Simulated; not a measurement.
# Ge: stress in a strained cell, part 2 of 2

Aim: deform Ge (equal xx and yy strain of +3 %) and compute stress, forces and field gradients with LAPW, PAW and all-electron datasets made for the crystal.

DFT PBEsol; a Materials Project cell. «Crystal datasets» are all-electron PAW datasets made for this crystal. Earlier steps stand in the parts before.

## Step 5: All-electron PAW on datasets made for the crystal

input.yaml reads:

```yaml
crystal:
  lattice:
    - [4.1175134184, 0.0, 0.0]
    - [-2.0587567092, 3.5658712208, 0.0]
    - [0.0, 0.0, 6.59937795]
  atoms:
    - { symbol: Ge, position: [0.6666666667, 0.3333333333, 0.06290125] }
    - { symbol: Ge, position: [0.3333333333, 0.6666666667, 0.56290125] }
    - { symbol: Ge, position: [0.6666666667, 0.3333333333, 0.43709875] }
    - { symbol: Ge, position: [0.3333333333, 0.6666666667, 0.93709875] }
kpoints:
  mp_grid: { grid: [11, 11, 6] }
scf:
  occupations: { method: fermi_dirac, width: 0.05 }
hamiltonian:
  xc: pbesol
  pseudopotentials: { kind: all_electron, datasets: crystal }
output:
  forces: true
  stress: true
  eigenvalues: true
  efg: { contact_densities: true }
```

On the command line:

```bash
$ dft run input.yaml --threads 1 --pin off --max-ram 6144MiB --backend cpu --events-out ev --progress --plain --runs-dir out
```

Log:

```text
hamiltonian.pseudopotentials.datasets: crystal makes datasets for this crystal and solves the spheres of its atoms anew in each pass: cutoff 140.0 eV, the density's 840.0 eV; for an error of 0.50 meV an atom under PBE, 2.0 meV for the cell; an energy difference from a run of another recipe may be off by several times the error for the cell, under r2SCAN by more, where some 0.1 meV an atom stays at smaller errors; Ge in spheres of 1.233 Å, 4 of its electrons in bands, 10 on its site; only band paths and densities of states list, in semicore columns, the levels of the semicore shells that are solved separately: 3d of Ge
band count auto-derived: 14 (N_el = 16.0; filled up to band 8; 12 by the electrons, moments and atoms)
Engine: dft
Pseudopotentials: kind: all_electron
Pseudopotential: Ge, paw, valence charge 14, recommended cutoff 140 eV (normal), Koelling and Harmon's equation, gaussian nucleus
Functional definition: PBEsol
  exchange = pbesol_x
  correlation = pbesol_c
Crystal: 4 atoms, lattice volume = 96.896 Å³
Basis set: ecut = 140 eV, 373 PW (Γ), exchange–correlation on 40×40×64 points (8 copies of the dense FFT grid, shifted against one another)
Bands: 14, of which v1, the nominal top of the filled ones, is band 8 counted from 1 (7 counted from 0)
Symmetry: 24 space group operations
Space group: P63/mmc (ITA 194), of the structure as read, at distance tolerance 4.6e-5 Å
k-points: 64 of 726
Non-local potential: Ge, projectors of the file, l = 0: 1, l = 1: 1
PAW form: soft (Blöchl's): semilocal exchange-correlation on the pseudo side does not see the compensation charge
PAW one-centre angular grid: Ge, 110 points (default); XC on its mesh's 1875 points in the sphere
Initial density: superposition of atomic densities (neutral atoms: chi_scale 0, normalization atom)
Initial wavefunctions: pseudopotential atomic-orbital guess
Functional: x = pbesol(κ = 0.804, μ = 0.12345679012345678), c = pbesol(β = 0.046)
iter 1 solved again at ethr=6.08e-3 eV; its pass at ethr=1.00e-1 eV (dr2=9.72e-1 eV) is discarded
SCF iter   1: F=—  HF=-228299.356818 eV  |F-HF|=—  |Δ(HF+E_count)|=         —  Δρ=3.02e-2  dr2=8.40e-1  ethr=6.08e-3  ⟨swp⟩=3.1  Hψ=6167  notcnv=0
preconditioner: auto → Resta (q_TF=auto, 2.021 Å⁻¹)  ε∞=4.0  [insulator: Δε(μ)=0.161 eV  Ē_g=8.703 eV  σ=0.050 eV  W_gap=0.57  n_scr=22 (ndim 8)  ℏωp=15.1 eV  f_vac=0.000  D(μ)=0.16/eV (n_scr^D=0)  ε∞_Penn≈4.0]
SCF iter   2: F=—  HF=-228299.262562 eV  |F-HF|=—  |Δ(HF+E_count)|=   9.43e-2  Δρ=1.72e-2  dr2=2.93e-1  ethr=5.25e-3  ⟨swp⟩=2.0  Hψ=1792  notcnv=0
iter 3 solved again at ethr=3.55e-5 eV; its pass at ethr=1.83e-3 eV (dr2=5.68e-3 eV) is discarded
SCF iter   3: F=—  HF=-228299.201037 eV  |F-HF|=—  |Δ(HF+E_count)|=   6.15e-2  Δρ=2.01e-3  dr2=5.71e-3  ethr=3.55e-5  ⟨swp⟩=2.7  Hψ=4065  notcnv=0  defer=12
SCF iter   4: F=—  HF=-228299.202822 eV  |F-HF|=—  |Δ(HF+E_count)|=   1.79e-3  Δρ=9.03e-4  dr2=1.32e-3  ethr=3.55e-5  ⟨swp⟩=2.0  Hψ=1439  notcnv=0  defer=1
SCF iter   5: F=—  HF=-228299.203873 eV  |F-HF|=—  |Δ(HF+E_count)|=   1.05e-3  Δρ=1.50e-4  dr2=3.56e-5  ethr=8.25e-6  ⟨swp⟩=2.9  Hψ=2258  notcnv=0  defer=1
SCF iter   6: F=—  HF=-228299.203931 eV  |F-HF|=—  |Δ(HF+E_count)|=   5.73e-5  Δρ=5.65e-5  dr2=4.17e-6  ethr=2.23e-7  ⟨swp⟩=3.1  Hψ=1697  notcnv=0
SCF iter   7: F=—  HF=-228299.203939 eV  |F-HF|=—  |Δ(HF+E_count)|=   8.34e-6  Δρ=1.20e-5  dr2=1.76e-7  ethr=2.60e-8  ⟨swp⟩=3.0  Hψ=1755  notcnv=0
SCF iter   8: F=-228299.203939 eV  HF=-228299.203939 eV  |F-HF|=8.38e-9  |Δ(HF+E_count)|=   1.32e-7  Δρ=2.74e-6  dr2=7.27e-9  ethr=1.10e-9  ⟨swp⟩=3.1  Hψ=1789  notcnv=0
SCF 1 converged in 8 iterations: F = -228299.203898 eV  dr2 = 7.27e-9
  Residual-converged pass: ⟨swp⟩=3.3  Hψ=1802  notcnv=0  max |occ|·‖R‖ = 6.7e-6 eV (tolerance 6.7e-6 eV)  dr2=7.28e-9  dr2_onsite=2.85e-9  max |Δocc| = 1.9e-8
SCF converged after 8 iterations
Free energy (F): -228299.203898 eV
Harris-Foulkes:  -228299.203898 eV  (|F-HF|=8.38e-9)
Internal energy: -228299.202550 eV  (E = F + TS)
E sigma→0 (E₀):  -228299.203224 eV
Entropy (-TS):   -0.001347 eV (-0.337 meV/atom)
Past the cutoff: the bands carry plane waves up to 1.75 times it, of which those up to 1.5 times it add -0.000399 eV an atom, each by itself; the spheres take 0.000175 eV an atom off the energy for waves past 1.75 times it
By the cutoff:   a pressure is off by up to 0.006 GPa (1.2 times the spheres' own share and the shells' term, over an atom's volume, and 0.004 GPa: a bound that held against runs at twice the plane waves)
Past the cutoffs: a stress includes 0.0020 GPa for waves and charges beyond them, in addition to the slope of what the spheres take
In the spheres:  the bands' charges fall short by 1.4e-6 e at most (sound up to 1e-3), those of shells solved beside the bands by 3.8e-7 e (sound up to 5e-4)
Fermi energy:    8.914556 eV
--- Per-component energies (eV) ---
  The terms above E_closure are by the made datasets' own strengths, without shells solved beside the bands.
--- Forces (eV/Å), atoms counted from 1 ---
  atom   1  Ge     0.00000000     0.00000000    -0.25646174
  atom   2  Ge     0.00000000    -0.00000000    -0.25646174
  atom   3  Ge    -0.00000000     0.00000000     0.25646174
  atom   4  Ge     0.00000000    -0.00000000     0.25646174
  max |Σ_I F_I| component: 1.11e-16 eV/Å
--- Stress (GPa, compression-positive) ---
       -4.858704       0.000000       0.000000
       -0.000000      -4.858704      -0.000000
        0.000000      -0.000000      -0.530997
  P = ⅓ Tr σ = -3.4161 GPa (-34.161 kbar)
  It holds what live shells' own plane waves past their cutoff add
--- PAW observables at the nuclei: V_zz in 10²¹ V/m², potentials from the cell's mean, atoms counted from 1 ---
  atom   1  Ge V_zz =    -1.132728   η = 0.0000   by run symmetry: allowed
            electrostatic potential = -4318.768658 V   contact ρ = 209919.790313 e/Å³
  atom   2  Ge V_zz =    -1.132728   η = 0.0000   by run symmetry: allowed
            electrostatic potential = -4318.768658 V   contact ρ = 209919.790313 e/Å³
  atom   3  Ge V_zz =    -1.132728   η = 0.0000   by run symmetry: allowed
            electrostatic potential = -4318.768658 V   contact ρ = 209919.790313 e/Å³
  atom   4  Ge V_zz =    -1.132728   η = 0.0000   by run symmetry: allowed
            electrostatic potential = -4318.768658 V   contact ρ = 209919.790313 e/Å³
--- Band table (eV; the first three rows and the last of 64) ---
  k-point 0: bands = ["-3.4160", "-1.3125", "1.4646", "7.4168", "7.4168", "8.4061", "8.4148", "8.7987", "9.0651", "9.0651", "11.0195", "11.0195"]
  k-point 1: bands = ["-3.3320", "-1.5992", "1.9114", "7.1454", "7.4914", "7.4914", "8.5116", "8.8759", "8.8759", "9.7075", "11.2069", "11.2069"]
  k-point 2: bands = ["-3.0829", "-2.1532", "2.9391", "5.6645", "7.7093", "7.7093", "8.4712", "8.4712", "8.7975", "9.7410", "11.6326", "11.6326"]
  k-point 63: bands = ["-0.6464", "-0.6464", "1.0718", "1.0718", "5.0419", "5.0419", "7.0942", "7.0942", "10.1946", "10.1946", "13.2027", "13.2027"]
```

It took 11 s on 1 thread of Arm Neoverse V2, shared host; peak memory 0.5 GiB.

This run gives: pressure -3.42 GPa; no gap; largest force 0.256 eV/Å; Vzz Ge1 -1.13 (η = 0.00) (10²¹ V/m²).

## Step 6: Stress and forces compared

Stress (GPa, compression positive):

| method | xx | yy | zz | yz | xz | xy |
| --- | --- | --- | --- | --- | --- | --- |
| LAPW | -4.86 | -4.86 | -0.53 | 0.00 | 0.00 | 0.00 |
| PAW | -4.86 | -4.86 | -0.53 | 0.00 | 0.00 | 0.00 |
| crystal datasets | -4.86 | -4.86 | -0.53 | 0.00 | 0.00 | 0.00 |

Forces (eV/Å):

| atom | LAPW x | LAPW y | LAPW z | PAW x | PAW y | PAW z | crystal datasets x | crystal datasets y | crystal datasets z |
| --- | --- | --- | --- | --- | --- | --- | --- | --- | --- |
| Ge1 | 0.000 | 0.000 | -0.256 | 0.000 | 0.000 | -0.257 | 0.000 | 0.000 | -0.256 |
| Ge2 | 0.000 | 0.000 | -0.256 | 0.000 | 0.000 | -0.257 | 0.000 | 0.000 | -0.256 |
| Ge3 | 0.000 | 0.000 | 0.256 | 0.000 | 0.000 | 0.257 | 0.000 | 0.000 | 0.256 |
| Ge4 | 0.000 | 0.000 | 0.256 | 0.000 | 0.000 | 0.257 | 0.000 | 0.000 | 0.256 |

```
          method  pressure (GPa)  largest force (eV/Å)  Vzz Ge1 (10²¹ V/m²)  SCF cycles, all passes
            LAPW           -3.41                 0.256                    –                       8
             PAW           -3.41                 0.257                -1.14                       7
crystal datasets           -3.42                 0.256                -1.13                       8
```

## Step 7: What came out

What follows sums up all 2 parts.

```
                                 quantity                                              value
                                 pressure  LAPW -3.41, PAW -3.41, crystal datasets -3.42 GPa
largest shear or deviatoric stress (LAPW)                                           2.88 GPa
```

In words: The largest part of the stress beyond the pressure is 2.88 GPa in size, in the zz component; the atoms are carried along and not relaxed. No run of the undeformed cell stands beside it, so the pressure holds what the given cell had before the change. PAW: stress within 0.01 GPa of LAPW, forces within 1 meV/Å. Crystal datasets: stress within 0.01 GPa of LAPW, forces within 1 meV/Å.
